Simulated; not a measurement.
# HfS3: a closer look at a trial structure, part 2 of 4

The task, for HfS3: compute bands, density of states and charges, tighten the relaxation and compute its phonons.

DFT PBE, scalar-relativistic, plane waves, PAW. The steps go on from the part before.

### Step 3. Changing settings: ecutwfc 44.1 Ry, mp_grid.grid [8, 10, 5]

input.yaml

```yaml
crystal:
  lattice:
    - [5.1546516184, 0.0, 0.0075389865]
    - [0.0, 3.6187807964, 0.0]
    - [-1.0858730311, 0.0, 9.8546290945]
  atoms:
    - { symbol: Hf, position: [0.7792214077, 0.75, 0.6404458649] }
    - { symbol: Hf, position: [0.2207785923, 0.25, 0.3595541351] }
    - { symbol: S, position: [0.3916112219, 0.75, 0.2016505342] }
    - { symbol: S, position: [0.6083887781, 0.25, 0.7983494658] }
    - { symbol: S, position: [0.7399574175, 0.25, 0.4516137248] }
    - { symbol: S, position: [0.2600425825, 0.75, 0.5483862752] }
    - { symbol: S, position: [0.0151108123, 0.25, 0.7989305388] }
    - { symbol: S, position: [0.9848891877, 0.75, 0.2010694612] }
basis:
  ecutwfc: "44.1 Ry"
kpoints:
  mp_grid: { grid: [8, 10, 5] }
hamiltonian:
  xc: pbe
scf:
  occupations: { method: gaussian, width: 0.02 }
output:
  forces: true
  eigenvalues: true
  stress: true
```

The run is started by

```
dft run input.yaml --threads 1 --pin off --max-ram 2560MiB --backend cpu --events-out ev --progress --plain --runs-dir out
```

The program printed:

```text
Warning: RAYON_NUM_THREADS=1 ignored (pool sized by the plan → 1); use --threads N
Engine: dft, x86_64-unknown-linux-gnu
Pseudopotentials: kind: paw
Pseudopotential: Hf, paw, valence charge 26, recommended cutoff 420 eV (normal), Hf.paw
Pseudopotential: S, paw, valence charge 6, recommended cutoff 420 eV (normal), S.paw
Functional definition: PBE
  parameter kappa = 0.804
  parameter beta = 0.06672455060314922
  exchange = pbe_x(kappa = kappa, mu = beta*pi^2/3)
  correlation = pbe_c(beta = beta)
Crystal: 8 atoms, lattice volume = 183.853 Å³
Basis set: ecut = 600.0110667240353 eV, 6147 PW (Γ), exchange–correlation on 90×60×160 points (8 copies of the dense FFT grid, shifted against one another)
Bands: 53, of which v1, the nominal top of the filled ones, is band 44 counted from 1 (43 counted from 0)
Symmetry: 4 space group operations
Space group: P21/m (ITA 11), of the structure as read, at distance tolerance 5.7e-5 Å
k-points: 126 of 400
Non-local potential: Hf, projectors of the file, l = 0: 3, l = 1: 2, l = 2: 2, l = 3: 3
Non-local potential: S, projectors of the file, l = 0: 2, l = 1: 2, l = 2: 2
PAW form: soft (Blöchl's): semilocal exchange-correlation on the pseudo side does not see the compensation charge
PAW one-centre angular grid: Hf, 590 points (default); XC on 64 Gauss nodes
PAW one-centre angular grid: S, 110 points (default); XC on 64 Gauss nodes
Initial density: superposition of atomic densities (neutral atoms: chi_scale 0, normalization atom), corrected by the library's trained network
Initial wavefunctions: pseudopotential atomic-orbital guess
Functional: x = pbe(κ = 0.804, μ = 0.2195149727645171), c = pbe(β = 0.06672455060314922)
SCF iter   1: F=—  HF=-36864.619877 eV  |F-HF|=—  |Δ(HF+E_count)|=         —  Δρ=3.40e-3  dr2=2.87e-2  ethr=1.77e-3  ⟨swp⟩=6.6  Hψ=26996  notcnv=0  defer=8
preconditioner: auto → Resta (q_TF=auto, 2.413 Å⁻¹)  ε∞=5.1  [insulator: Δε(μ)=1.142 eV  Ē_g=11.433 eV  σ=0.020 eV  W_gap=1.00  n_scr=46 (ndim 8)  ℏωp=23.2 eV  f_vac=0.147  D(μ)=0.00/eV (n_scr^D=0)  ε∞_Penn≈5.1]
SCF iter   2: F=—  HF=-36864.619308 eV  |F-HF|=—  |Δ(HF+E_count)|=   5.70e-4  Δρ=1.85e-3  dr2=6.86e-3  ethr=3.26e-5  ⟨swp⟩=2.6  Hψ=11577  notcnv=0  defer=376
SCF iter   3: F=—  HF=-36864.621449 eV  |F-HF|=—  |Δ(HF+E_count)|=   2.14e-3  Δρ=4.08e-4  dr2=5.09e-4  ethr=7.80e-6  ⟨swp⟩=2.0  Hψ=10198  notcnv=0  defer=250
automatic band count: iteration 3 solves 52 bands in place of 53: the levels show a gap, and the empty bands left out lie too high to hold charge; the band table lists the bands solved (type scf.n_extra_bands for more)
SCF iter   4: F=—  HF=-36864.621596 eV  |F-HF|=—  |Δ(HF+E_count)|=   1.47e-4  Δρ=1.73e-4  dr2=1.14e-4  ethr=5.79e-7  ⟨swp⟩=2.0  Hψ=11594  notcnv=0  defer=250
SCF iter   5: F=—  HF=-36864.621558 eV  |F-HF|=—  |Δ(HF+E_count)|=   3.83e-5  Δρ=9.95e-5  dr2=2.62e-5  ethr=1.29e-7  ⟨swp⟩=2.0  Hψ=11846  notcnv=0  defer=250
SCF iter   6: F=—  HF=-36864.621494 eV  |F-HF|=—  |Δ(HF+E_count)|=   6.39e-5  Δρ=3.43e-5  dr2=3.99e-6  ethr=2.98e-8  ⟨swp⟩=2.0  Hψ=10477  notcnv=0  defer=250
SCF iter   7: F=—  HF=-36864.621499 eV  |F-HF|=—  |Δ(HF+E_count)|=   4.84e-6  Δρ=7.55e-6  dr2=2.07e-7  ethr=4.54e-9  ⟨swp⟩=2.0  Hψ=8920  notcnv=0  defer=250
SCF iter   8: F=-36864.621499 eV  HF=-36864.621499 eV  |F-HF|=1.44e-8  |Δ(HF+E_count)|=   3.67e-7  Δρ=2.39e-6  dr2=1.94e-8  ethr=1.14e-10  ⟨swp⟩=9.6  Hψ=28192  notcnv=0
SCF 1 converged in 8 iterations: F = -36864.621499 eV  dr2 = 1.94e-8
SCF converged after 8 iterations
Free energy (F): -36864.621499 eV
Harris-Foulkes:  -36864.621499 eV  (|F-HF|=1.44e-8)
Internal energy: -36864.621499 eV  (E = F + TS)
E sigma→0 (E₀):  -36864.621499 eV
Fermi energy:    8.035871 eV
--- Per-component energies (eV) ---
  E_band       = -514.296147
  E_kinetic    = 1481.592255
  E_local      = -20487.684672  (includes V_loc(G=0)·N_el)
  E_nonlocal   = -2316.288304
  E_hartree    = 9520.448802
  E_xc         = -1181.650822
  E_vxc        = -1055.722783  (∫ρ·V_xc dr)
  E_paw        = -17454.300852  (= ΣΔE_a)
  E_vpaw       = 2822.907261  (= ΣTr[D̂ρ^β])
  E_aug_tail   = 0.000005  (compensation charges beyond the density's cutoff)
  E_ewald      = -6426.737912
  E_smearing   = -0.000000  (= −TS)
  E_closure    = 0.000000  (closes the sum)
  Σ components = -36864.621499   (vs F -36864.621499, Δ=0.00e0)
--- Forces (eV/Å), atoms counted from 1 ---
  atom   1  Hf     0.00009277    -0.00000000    -0.00283504
  atom   2  Hf    -0.00009277     0.00000000     0.00283504
  atom   3  S     -0.00314047     0.00000000    -0.00027230
  atom   4  S      0.00314047    -0.00000000     0.00027230
  atom   5  S      0.00143264    -0.00000000    -0.00309164
  atom   6  S     -0.00143264     0.00000000     0.00309164
  atom   7  S     -0.00456470     0.00000000     0.00109074
  atom   8  S      0.00456470    -0.00000000    -0.00109074
  max |Σ_I F_I| component: 0.00e0 eV/Å
--- Stress (GPa, compression-positive) ---
       -0.032685       0.000000       0.002288
        0.000000      -0.012750      -0.000000
        0.002288      -0.000000       0.001515
  P = ⅓ Tr σ = -0.0146 GPa (-0.146 kbar)
--- Band table (eV; the first three rows and the last of 126) ---
  k-point 0: bands = ["-54.2623", "-54.2616", "-23.0130", "-22.9879", "-22.8996", "-22.8930", "-22.8392", "-22.8217", "-7.4568", "-7.3106", "-5.1430", "-4.3548", "-4.2629", "-4.2611", "-4.2513", "-4.2295", "-4.2287", "-4.2270", "-4.2215", "-4.2204", "-4.2165", "-4.2129", "-4.2095", "-4.1924", "-4.1910", "-3.7227", "-2.5774", "-2.5691", "1.8378", "2.0876", "2.4821", "3.0373", "3.3867", "4.1224", "4.1714", "5.1523", "5.5034", "6.3389", "6.8320", "7.0477", "7.0810", "7.2014", "7.3408", "7.4673", "8.6844", "9.2991", "11.2131", "11.2889", "11.4983", "11.7383", "11.9299", "12.0798"]
  k-point 1: bands = ["-54.2623", "-54.2616", "-23.0130", "-22.9879", "-22.8996", "-22.8930", "-22.8392", "-22.8217", "-7.4485", "-7.3200", "-5.1413", "-4.3548", "-4.2629", "-4.2611", "-4.2514", "-4.2291", "-4.2287", "-4.2270", "-4.2215", "-4.2203", "-4.2165", "-4.2129", "-4.2094", "-4.1924", "-4.1910", "-3.7227", "-2.5786", "-2.5680", "1.8511", "2.0905", "2.3978", "3.0375", "3.4857", "4.1266", "4.1663", "5.1737", "5.5064", "6.2644", "6.8048", "7.0824", "7.0835", "7.1997", "7.3370", "7.4587", "8.6494", "9.3435", "11.2091", "11.2918", "11.5171", "11.7116", "11.9408", "12.0644"]
  k-point 2: bands = ["-54.2623", "-54.2616", "-23.0130", "-22.9879", "-22.8996", "-22.8930", "-22.8392", "-22.8217", "-7.4318", "-7.3386", "-5.1385", "-4.3550", "-4.2629", "-4.2611", "-4.2516", "-4.2287", "-4.2285", "-4.2270", "-4.2216", "-4.2203", "-4.2165", "-4.2129", "-4.2093", "-4.1924", "-4.1910", "-3.7228", "-2.5800", "-2.5665", "1.8809", "2.0920", "2.2780", "3.0378", "3.6254", "4.1377", "4.1537", "5.2209", "5.5113", "6.1283", "6.7763", "7.0849", "7.1284", "7.1969", "7.3310", "7.4440", "8.6047", "9.4026", "11.2031", "11.2964", "11.5722", "11.6516", "11.9541", "12.0415"]
  k-point 125: bands = ["-54.2585", "-54.2585", "-23.0475", "-23.0475", "-22.9716", "-22.9716", "-22.8189", "-22.8189", "-6.8235", "-6.8235", "-4.3852", "-4.3852", "-4.2613", "-4.2613", "-4.2586", "-4.2586", "-4.2367", "-4.2367", "-4.2241", "-4.2241", "-4.2114", "-4.2114", "-4.1978", "-4.1978", "-3.9359", "-3.9359", "-3.1030", "-3.1030", "2.1218", "2.1218", "3.6473", "3.6473", "4.1967", "4.1967", "4.3170", "4.3170", "4.6681", "4.6681", "5.6263", "5.6263", "5.9379", "5.9379", "6.4504", "6.4504", "9.2301", "9.2301", "11.0832", "11.0832", "11.4135", "11.4135", "11.9656", "11.9656"]
```

It took 41 s on 1 thread of AMD EPYC 9R45 (Zen 5), shared host; peak memory 1.4 GiB.

| run | ending | energy change | pressure (GPa) | gap (eV) | force (eV/Å) | cycles | time |
| --- | --- | --- | --- | --- | --- | --- | --- |
| step 2 | converged | 0 | 0.0 | 1.13 | 0.00 | 8 | 2 min |
| variant | converged | -0.7 meV/atom | 0.0 | 1.14 | 0.00 | 8 | 41 s |

Changing the cutoff and k-point mesh moves the energy by -0.7 meV/atom. More than one kind of setting changed, and this run alone doesn't tell their shares apart.

[end of part 2 of 4]
